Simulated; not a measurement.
# Si2Mo(001) (I4/mmm bulk, slab 6 Å thick) with one adsorbed NH2 in a 2 × 2 cell: relaxation and tunnelling images, part 2 of 4

The task: relax Si2Mo(001) (I4/mmm bulk, slab 6 Å thick) with one adsorbed NH2 in a 2 × 2 cell and compute the vacuum tail of its states by energy, as an STM tip samples it, and see how charge moves on adsorption.

DFT PBEsol, scalar-relativistic, plane waves, PAW.

### Step 3. Densities by energy window

The windows are in eV from the zero of bias; a denser mesh resolves them.

Contents of input.yaml:

```yaml
crystal:
  lattice:
    - [6.4, 0.0, 0.0]
    - [0.0, 6.4, 0.0]
    - [0.0, 0.0, 26.0499252732]
  atoms:
    - { symbol: Si, position: [0.0, 0.0, 0.3454904344] }
    - { symbol: Si, position: [0.0, 0.5, 0.3454904344] }
    - { symbol: Si, position: [0.5, 0.0, 0.3454904344] }
    - { symbol: Si, position: [0.5, 0.5, 0.3454904344] }
    - { symbol: Mo, position: [0.25, 0.25, 0.3958854684] }
    - { symbol: Mo, position: [0.25, 0.75, 0.3958854684] }
    - { symbol: Mo, position: [0.75, 0.25, 0.3958854684] }
    - { symbol: Mo, position: [0.75, 0.75, 0.3958854684] }
    - { symbol: Si, position: [0.0, 0.0, 0.4462805119] }
    - { symbol: Si, position: [0.0, 0.5, 0.4462805119] }
    - { symbol: Si, position: [0.5, 0.0, 0.4462805119] }
    - { symbol: Si, position: [0.5, 0.5, 0.4462805119] }
    - { symbol: Si, position: [0.2512740719, 0.2499863253, 0.4936687936] }
    - { symbol: Si, position: [0.2582451128, 0.7499923421, 0.494632031] }
    - { symbol: Si, position: [0.7487259281, 0.2500136747, 0.4936687936] }
    - { symbol: Si, position: [0.7417548872, 0.7500076579, 0.494632031] }
    - { symbol: Mo, position: [-7.493e-07, -0.0042182345, 0.5417479801] }
    - { symbol: Mo, position: [7.493e-07, 0.5042182345, 0.5417479801] }
    - { symbol: Mo, position: [0.5000669423, 0.0088128556, 0.5482657083] }
    - { symbol: Mo, position: [0.4999330577, 0.4911871444, 0.5482657083] }
    - { symbol: Si, position: [0.2166325729, 0.2500032592, 0.5923730036] }
    - { symbol: Si, position: [0.2505672222, 0.7500517424, 0.5909439644] }
    - { symbol: Si, position: [0.7833674271, 0.2499967408, 0.5923730036] }
    - { symbol: Si, position: [0.7494327778, 0.7499482576, 0.5909439644] }
    - { symbol: "N", position: [0.0, 0.25, 0.6487713583] }
    - { symbol: H, position: [0.0001792174, 0.1185774087, 0.671645108] }
    - { symbol: H, position: [0.9998207826, 0.3814225913, 0.671645108] }
basis:
  ecutwfc: 600.0
  fft_grid_basis: typed
kpoints:
  mp_grid: { grid: [9, 9, 1] }
hamiltonian:
  xc: pbesol
  pseudopotentials: { kind: paw }
scf:
  occupations: { method: gaussian, width: 0.1 }
output:
  forces: true
  eigenvalues: true
  band_densities:
    - { e_range: [-2.0, -1.0] }
    - { e_range: [-1.0, -0.5] }
    - { e_range: [-0.5, -0.25] }
    - { e_range: [-0.25, 0.0] }
    - { e_range: [0.0, 0.25] }
    - { e_range: [0.25, 0.5] }
    - { e_range: [0.5, 1.0] }
    - { e_range: [1.0, 1.5] }
  band_residual_tolerance: 1.0e-05
  write_potential: true
  elf: true
  write_density: true
  volumetric_format: npy
efield:
  axis: 3
  dipole_correction: true
  ramp_width: 0.04
checkpoint:
  read: start.run
  write: ck
  compress: false
  write_wavefunctions: false
  write_every: 100000
```

Started as:

```console
$ dft run input.yaml --threads 4 --pin off --max-ram 8847MiB --backend cpu --events-out ev --progress --plain --runs-dir out
```

Log:

```text
Warning: checkpoint.read: spin treatment differs: saved collinear, current unpolarized; the saved charge density seeds this run and the saved magnetisation is not carried: this deck is unpolarised; the saved density holds an absolute magnetisation of 5.6e-5 μB; saved orbitals and DFT+U occupations are not carried; the saved PAW projector densities are carried summed over spin
Warning: RAYON_NUM_THREADS=4 ignored (pool sized by the plan → 4); use --threads N
Engine: dft, aarch64-unknown-linux-gnu
Pseudopotentials: kind: paw
Pseudopotential: Si, paw, valence charge 4, recommended cutoff 420 eV (normal), Si.paw
Pseudopotential: Mo, paw, valence charge 14, recommended cutoff 420 eV (normal), Mo.paw
Pseudopotential: N, paw, valence charge 5, recommended cutoff 420 eV (normal), N.paw
Pseudopotential: H, paw, valence charge 1, recommended cutoff 420 eV (normal), H.paw
Functional definition: PBEsol
  exchange = pbesol_x
  correlation = pbesol_c
Crystal: 27 atoms, lattice volume = 1067.005 Å³
Basis set: ecut = 600 eV, 35605 PW (Γ), exchange–correlation on 108×108×432 points (8 copies of the dense FFT grid, shifted against one another)
Bands: 119, of which v1, the nominal top of the filled ones, is band 92 counted from 1 (91 counted from 0)
Symmetry: 2 space group operations
Space group: P2 (ITA 3), of the structure as read, at distance tolerance 1.0e-4 Å
k-points: 41 of 81
Non-local potential: Si, projectors of the file, l = 0: 2, l = 1: 2, l = 2: 2
Non-local potential: Mo, projectors of the file, l = 0: 3, l = 1: 2, l = 2: 2, l = 3: 1
Non-local potential: N, projectors of the file, l = 0: 2, l = 1: 2, l = 2: 1
Non-local potential: H, projectors of the file, l = 0: 2, l = 1: 1
PAW form: soft (Blöchl's): semilocal exchange-correlation on the pseudo side does not see the compensation charge
PAW frozen core: Si, regenerated for the run's functional, and the local potential with it (the file was generated under x = pbe(κ = 0.804, μ = 0.2195149727645171), c = pbe(β = 0.06672455060314922))
PAW frozen core: Mo, regenerated for the run's functional, and the local potential with it (the file was generated under x = pbe(κ = 0.804, μ = 0.2195149727645171), c = pbe(β = 0.06672455060314922))
PAW frozen core: N, regenerated for the run's functional, and the local potential with it (the file was generated under x = pbe(κ = 0.804, μ = 0.2195149727645171), c = pbe(β = 0.06672455060314922))
PAW one-centre angular grid: Si, 110 points (default); XC on 64 Gauss nodes
PAW one-centre angular grid: Mo, 590 points (default); XC on 64 Gauss nodes
PAW one-centre angular grid: N, 110 points (default); XC on 64 Gauss nodes
PAW one-centre angular grid: H, 110 points (default); XC on 64 Gauss nodes
Initial density: read from a saved state, or passed on in memory by an earlier SCF of this step, an earlier step, the calling program or the single point that the run made first
Initial wavefunctions: pseudopotential atomic-orbital guess
Functional: x = pbesol(κ = 0.804, μ = 0.12345679012345678), c = pbesol(β = 0.046)
iter 1 solved again at ethr=1.73e-5 eV; its pass at ethr=3.10e-3 eV (dr2=3.16e-2 eV) is discarded
SCF iter   1: F=—  HF=-49535.885921 eV  |F-HF|=—  |Δ(HF+E_count)|=         —  Δρ=6.79e-4  dr2=2.60e-2  ethr=1.73e-5  p=0.359 e·Å  D=6.08e-2 V/Å  ΔV_dip=-1.59 eV  dr2_dipole=3.09e-3  V_vac-E_F(+/−)=2.92/4.50 eV  ⟨swp⟩=4.9  Hψ=38078  notcnv=0  defer=2
efield: sawtooth ramp at fractional position 0.9800 (handed on by an earlier solve), width 0.0400; the density the first Hamiltonian is built on has a dipole p = 0.359 e·Å; the dipole correction subtracts the counter field D = 6.08e-2 V/Å, which shifts the + side's vacuum level by -1.59 eV against the − side's; the planar-averaged density in the ramp window peaks in size at 1.3e-6 e/Å³
preconditioner: auto → LDOS  [metal: Δε(μ)=0.003 eV  Ē_g=6.851 eV  σ=0.100 eV  W_gap=0.01  n_scr=148 (ndim 8)  ℏωp=12.4 eV  f_vac=0.594  D(μ)=13.11/eV (n_scr^D=68)  β→1.0]
SCF iter   2: F=—  HF=-49535.884165 eV  |F-HF|=—  |Δ(HF+E_count)|=   1.76e-3  Δρ=2.76e-4  dr2=1.38e-3  ethr=1.42e-5  p=0.357 e·Å  D=6.05e-2 V/Å  ΔV_dip=-1.58 eV  dr2_dipole=1.15e-4  V_vac-E_F(+/−)=2.95/4.53 eV  ⟨swp⟩=2.5  Hψ=6424  notcnv=0  defer=2
SCF iter   3: F=—  HF=-49535.884034 eV  |F-HF|=—  |Δ(HF+E_count)|=   1.31e-4  Δρ=6.15e-5  dr2=1.55e-4  ethr=7.57e-7  p=0.358 e·Å  D=6.07e-2 V/Å  ΔV_dip=-1.58 eV  dr2_dipole=1.51e-5  V_vac-E_F(+/−)=2.94/4.52 eV  ⟨swp⟩=2.3  Hψ=7733  notcnv=0  defer=2
SCF iter   4: F=—  HF=-49535.884014 eV  |F-HF|=—  |Δ(HF+E_count)|=   1.97e-5  Δρ=1.92e-5  dr2=1.47e-5  ethr=8.48e-8  p=0.358 e·Å  D=6.07e-2 V/Å  ΔV_dip=-1.58 eV  dr2_dipole=4.80e-7  V_vac-E_F(+/−)=2.95/4.53 eV  ⟨swp⟩=2.5  Hψ=8194  notcnv=0  defer=2
SCF iter   5: F=—  HF=-49535.884836 eV  |F-HF|=—  |Δ(HF+E_count)|=   8.22e-4  Δρ=6.00e-6  dr2=1.04e-6  ethr=8.04e-9  p=0.358 e·Å  D=6.07e-2 V/Å  ΔV_dip=-1.58 eV  dr2_dipole=6.15e-8  V_vac-E_F(+/−)=2.95/4.53 eV  ⟨swp⟩=2.6  Hψ=8258  notcnv=0  defer=2
SCF iter   6: F=—  HF=-49535.884837 eV  |F-HF|=—  |Δ(HF+E_count)|=   2.45e-7  Δρ=2.64e-6  dr2=1.90e-7  ethr=5.46e-11  p=0.358 e·Å  D=6.07e-2 V/Å  ΔV_dip=-1.58 eV  dr2_dipole=6.00e-12  V_vac-E_F(+/−)=2.95/4.53 eV  ⟨swp⟩=40.1  Hψ=58382  notcnv=0
iter 7 met the thresholds in force, and the SCF goes on: an eigenvalue changes by 14.78 meV, over its tolerance of 10.00 meV (output.eigenvalues, Limitations)
SCF iter   7: F=-49535.884837 eV  HF=-49535.884837 eV  |F-HF|=3.10e-8  |Δ(HF+E_count)|=   2.84e-9  Δρ=1.02e-6  dr2=2.13e-8  ethr=5.46e-11  p=0.358 e·Å  D=6.07e-2 V/Å  ΔV_dip=-1.58 eV  dr2_dipole=6.36e-11  V_vac-E_F(+/−)=2.95/4.53 eV  ⟨swp⟩=22.4  Hψ=45286  notcnv=0
SCF iter   8: F=-49535.884837 eV  HF=-49535.884837 eV  |F-HF|=6.40e-9  |Δ(HF+E_count)|=   3.42e-8  Δρ=3.43e-7  dr2=2.05e-9  ethr=1.16e-11  p=0.358 e·Å  D=6.07e-2 V/Å  ΔV_dip=-1.58 eV  dr2_dipole=6.38e-12  V_vac-E_F(+/−)=2.95/4.53 eV  ⟨swp⟩=20.7  Hψ=42230  notcnv=0
SCF 1 converged in 8 iterations: F = -49535.884837 eV  dr2 = 2.05e-9
SCF converged after 8 iterations
an eigenvalue changed by more than its tolerance at an iteration that met the thresholds in force, so the SCF went on 1 time: the last check was not made
the last check of whether an eigenvalue changes by more than its tolerance under the output density was not made (no_room)
Free energy (F): -49535.884837 eV
Harris-Foulkes:  -49535.884837 eV  (|F-HF|=6.40e-9)
Internal energy: -49535.820322 eV  (E = F + TS)
E sigma→0 (E₀):  -49535.852579 eV
Entropy (-TS):   -0.064515 eV (-2.389 meV/atom)
Fermi energy:    2.324055 eV
Dipole field:    D = 0.060706 V/Å  (p = 0.357961 e·Å, saw-weighted, corrected)
Work function:   Φ+ = 2.9458 eV   Φ− = 4.5272 eV
Levels:          The Fermi level and band energies are counted from a zero that moves with the ramp; work functions are not
--- Per-component energies (eV) ---
  E_band       = -2769.237473
  E_kinetic    = 4375.460862
  E_local      = -165741.376262  (includes V_loc(G=0)·N_el)
  E_nonlocal   = 1617.719478
  E_hartree    = 80446.062204
  E_xc         = -2428.876372
  E_vxc        = -2698.772753  (∫ρ·V_xc dr)
  E_paw        = -33255.800256  (= ΣΔE_a)
  E_vpaw       = -1221.027437  (= ΣTr[D̂ρ^β])
  E_aug_tail   = -0.000087  (compensation charges beyond the density's cutoff)
  E_efield     = 0.010865  (sawtooth field / dipole correction)
  E_vefield    = 6.634456  (∫n·V_field dr)
  E_ewald      = 65448.771782
  E_core_change = 2.207464  (= ΣΔE_core)
  E_smearing   = -0.064515  (= −TS)
  E_closure    = -0.000000  (closes the sum)
  Σ components = -49535.884837   (vs F -49535.884837, Δ=0.00e0)
--- Forces (eV/Å), atoms counted from 1 ---
  atom   1  Si     0.00006731    -0.04191647     0.88391252
  atom   2  Si    -0.00006731     0.04191647     0.88391252
  atom   3  Si     0.00003173     0.02290470     0.80864036
  atom   4  Si    -0.00003173    -0.02290470     0.80864036
  atom   5  Mo     0.23546053    -0.00024049    -0.16134769
  atom   6  Mo     0.09327763     0.00014245     0.04153746
  atom   7  Mo    -0.23546053     0.00024049    -0.16134769
  atom   8  Mo    -0.09327763    -0.00014245     0.04153746
  atom   9  Si    -0.00003932    -0.02349184    -0.95693810
  atom  10  Si     0.00003932     0.02349184    -0.95693810
  atom  11  Si     0.00029753     0.11715195    -0.65963752
  atom  12  Si    -0.00029753    -0.11715195    -0.65963752
  atom  13  Si     0.00257997     0.00012519     0.00999080
  atom  14  Si     0.00061958     0.00036181     0.00910235
  atom  15  Si    -0.00257997    -0.00012519     0.00999080
  atom  16  Si    -0.00061958    -0.00036181     0.00910235
  atom  17  Mo     0.00233331    -0.01917851    -0.05890395
  atom  18  Mo    -0.00233331     0.01917851    -0.05890395
  atom  19  Mo    -0.00415112    -0.03723765    -0.03949387
  atom  20  Mo     0.00415112     0.03723765    -0.03949387
  atom  21  Si    -0.01280564     0.00091780     0.05679450
  atom  22  Si     0.00985540    -0.00055763     0.07033888
  atom  23  Si     0.01280564    -0.00091780     0.05679450
  atom  24  Si    -0.00985540     0.00055763     0.07033888
  atom  25  N      0.00000000     0.00000000    -0.00765205
  atom  26  H     -0.00279530     0.00120169    -0.00016922
  atom  27  H      0.00279530    -0.00120169    -0.00016922
  max |Σ_I F_I| component: 1.00e-6 eV/Å
--- Band table (eV; the first three rows and the last of 41) ---
  k-point 0: bands = ["-58.3345", "-58.3148", "-58.1158", "-58.0977", "-58.0895", "-58.0716", "-58.0685", "-58.0494", "-32.6582", "-32.6346", "-32.5952", "-32.4943", "-32.4614", "-32.4584", "-32.4552", "-32.4339", "-32.4188", "-32.4133", "-32.3931", "-32.2921", "-32.2772", "-32.2627", "-32.2537", "-32.2474", "-32.2473", "-32.2388", "-32.2288", "-32.2021", "-32.1984", "-32.1913", "-32.1771", "-32.1678", "-16.0857", "-10.5358", "-8.3906", "-7.4533", "-7.2810", "-7.1903", "-7.1827", "-7.0668", "-6.9528", "-6.7501", "-6.3841", "-6.3082", "-5.8845", "-5.2685", "-5.2657", "-4.5533", "-3.9858", "-3.9833", "-3.6214", "-3.4666", "-3.1747", "-3.1092", "-2.9683", "-2.9291", "-2.7700", "-2.3687", "-2.2499", "-1.4528", "-1.3635", "-1.0728", "-0.9769", "-0.9339", "-0.9199", "-0.8803", "-0.8625", "-0.6382", "-0.4409", "-0.2174", "-0.1808", "0.1368", "0.1395", "0.1990", "0.2101", "0.3572", "0.4629", "0.4666", "0.4770", "0.5961", "0.7333", "0.7342", "0.8085", "0.9613", "1.5820", "1.6355", "1.9972", "2.0072", "2.0785", "2.1099", "2.1219", "2.1266", "2.6434", "2.8061", "2.9328", "3.0526", "3.2486", "3.2943", "3.4440", "3.4540", "3.8334", "3.9847", "4.5408", "4.5637", "4.6433", "4.7659", "4.7726", "4.8493", "5.1782", "5.3333", "5.4031", "5.8813", "6.0941", "6.1361", "6.2210", "6.2923", "6.4417", "6.4601", "6.4906"]
  k-point 1: bands = ["-58.3340", "-58.3153", "-58.1155", "-58.0973", "-58.0898", "-58.0720", "-58.0679", "-58.0499", "-32.6511", "-32.6334", "-32.5963", "-32.4869", "-32.4605", "-32.4542", "-32.4509", "-32.4352", "-32.4144", "-32.4117", "-32.3998", "-32.2913", "-32.2763", "-32.2621", "-32.2548", "-32.2528", "-32.2483", "-32.2378", "-32.2295", "-32.2099", "-32.1977", "-32.1945", "-32.1845", "-32.1685", "-16.0856", "-10.4903", "-8.3485", "-7.8852", "-7.3034", "-7.2569", "-7.0506", "-6.9747", "-6.7538", "-6.6559", "-6.3238", "-6.3159", "-5.8684", "-5.3845", "-5.2532", "-4.6062", "-4.2267", "-4.1422", "-3.5133", "-3.5125", "-3.0652", "-3.0055", "-2.8786", "-2.7889", "-2.5878", "-2.2749", "-2.2142", "-1.4312", "-1.3442", "-1.1582", "-1.0334", "-1.0233", "-0.9607", "-0.9258", "-0.8723", "-0.6443", "-0.4523", "-0.1927", "-0.0945", "0.0746", "0.1503", "0.1841", "0.2394", "0.3738", "0.4304", "0.4414", "0.4642", "0.6095", "0.6495", "0.6875", "0.7997", "1.0826", "1.5143", "1.6446", "1.8715", "1.9904", "2.1369", "2.1453", "2.1901", "2.2242", "2.5220", "2.6606", "2.7781", "3.0152", "3.2718", "3.2779", "3.4406", "3.6701", "3.8850", "4.0561", "4.4230", "4.5441", "4.5903", "4.6921", "4.7691", "4.7963", "5.1806", "5.2117", "5.6016", "5.7235", "5.8385", "5.9926", "6.0279", "6.0468", "6.3266", "6.3511", "6.4031"]
  k-point 2: bands = ["-58.3326", "-58.3167", "-58.1145", "-58.0963", "-58.0909", "-58.0730", "-58.0664", "-58.0515", "-32.6310", "-32.6302", "-32.5996", "-32.4662", "-32.4573", "-32.4512", "-32.4411", "-32.4288", "-32.4176", "-32.4171", "-32.3911", "-32.2891", "-32.2738", "-32.2713", "-32.2603", "-32.2566", "-32.2509", "-32.2352", "-32.2322", "-32.2313", "-32.2058", "-32.2017", "-32.1961", "-32.1701", "-16.0853", "-10.3547", "-8.4586", "-8.2250", "-7.2549", "-7.1885", "-7.0324", "-6.9613", "-6.7688", "-6.5336", "-6.3704", "-5.9690", "-5.8208", "-5.5072", "-5.2168", "-4.7082", "-4.5998", "-4.4399", "-3.5332", "-3.4408", "-2.9035", "-2.8280", "-2.6973", "-2.3542", "-2.2830", "-2.1034", "-2.0262", "-1.4334", "-1.3746", "-1.2844", "-1.2017", "-1.1251", "-1.1096", "-0.9774", "-0.9391", "-0.6687", "-0.4440", "-0.1086", "-0.0918", "0.0449", "0.1493", "0.3016", "0.3018", "0.3118", "0.3294", "0.4032", "0.4085", "0.4498", "0.5174", "0.6263", "1.0421", "1.2945", "1.3308", "1.6503", "1.6736", "2.0650", "2.0716", "2.2038", "2.2153", "2.2557", "2.3562", "2.4779", "2.6833", "2.9981", "3.1320", "3.3440", "3.4832", "3.7507", "3.9823", "4.1931", "4.3698", "4.3884", "4.4176", "4.6415", "4.6965", "4.7503", "4.9031", "5.1699", "5.3805", "5.3945", "5.5377", "5.5449", "6.0576", "6.1245", "6.1543", "6.1939", "6.3678"]
  k-point 40: bands = ["-58.3337", "-58.3150", "-58.1080", "-58.1048", "-58.0825", "-58.0794", "-58.0683", "-58.0502", "-32.6489", "-32.5833", "-32.5508", "-32.4888", "-32.4596", "-32.4364", "-32.4336", "-32.4277", "-32.3988", "-32.3516", "-32.3289", "-32.3164", "-32.3090", "-32.2958", "-32.2777", "-32.2760", "-32.2706", "-32.2542", "-32.2421", "-32.2382", "-32.2347", "-32.1994", "-32.1951", "-32.1949", "-16.0847", "-9.7901", "-9.3935", "-7.8133", "-7.4414", "-7.2456", "-7.1829", "-6.9540", "-6.7237", "-6.4692", "-6.3774", "-6.2265", "-5.7043", "-5.2519", "-5.0643", "-4.8606", "-4.5808", "-4.3126", "-3.7149", "-3.3088", "-2.5201", "-2.3885", "-2.2758", "-2.1901", "-2.1620", "-2.0612", "-1.8537", "-1.7410", "-1.6257", "-1.4153", "-1.2567", "-1.2285", "-1.0751", "-0.8696", "-0.5893", "-0.4848", "-0.3748", "-0.2900", "-0.1720", "-0.0623", "0.0112", "0.0809", "0.1178", "0.1592", "0.3223", "0.3359", "0.4242", "0.5815", "0.6919", "0.7824", "0.8888", "0.9493", "1.2024", "1.3670", "1.7607", "1.9192", "1.9779", "2.0264", "2.1264", "2.2815", "2.4928", "2.5683", "2.8374", "2.8994", "3.0509", "3.0773", "3.2439", "3.6468", "3.8049", "4.2030", "4.2323", "4.2979", "4.3242", "4.5015", "4.5879", "4.6910", "4.8216", "5.0030", "5.0539", "5.1234", "5.3183", "5.3571", "5.5204", "5.7051", "5.8012", "6.0181", "6.1135"]
--- Band densities, each state counted as filled ---
  window                                       electrons  max residual (eV)  cut levels
  e_range: [-2, -1]                            16.370370             2.1e-9           0
  e_range: [-1, -0.5]                           5.234568             2.8e-9           0
  e_range: [-0.5, -0.25]                        3.950617             3.5e-9           0
  e_range: [-0.25, 0]                           3.802469             6.8e-9           0
  e_range: [0, 0.25]                            2.716049             2.1e-6           0
  e_range: [0.25, 0.5]                          3.111111             3.1e-6           0
  e_range: [0.5, 1]                             6.419753             3.5e-6           0
  e_range: [1, 1.5]                             5.728395             3.5e-6           0
```

Run time: 22 min. Hardware: 4 threads of Arm Neoverse N1, shared host; peak memory 7.6 GiB.

This gives work function 2.95 eV (top face), 4.53 eV (bottom face); dipole along +c 0.358 e·Å per cell.

band_densities.tsv:

```
# window	n_electrons	max_residual_ev	n_cut_levels
# fermi_ev = 2.324055
# range_zeros_ev = 2.324055
# range_zeros_ev: from where a range's energies are measured, in spin up and in spin down where the run solves two channels
e_range_-2_-1	16.370370	2.111e-9	0
e_range_-1_-0.5	5.234568	2.830e-9	0
e_range_-0.5_-0.25	3.950617	3.490e-9	0
e_range_-0.25_0	3.802469	6.822e-9	0
e_range_0_0.25	2.716049	2.104e-6	0
e_range_0.25_0.5	3.111111	3.061e-6	0
e_range_0.5_1	6.419753	3.460e-6	0
e_range_1_1.5	5.728395	3.491e-6	0
```

(Part 2 of 4 ends here.)
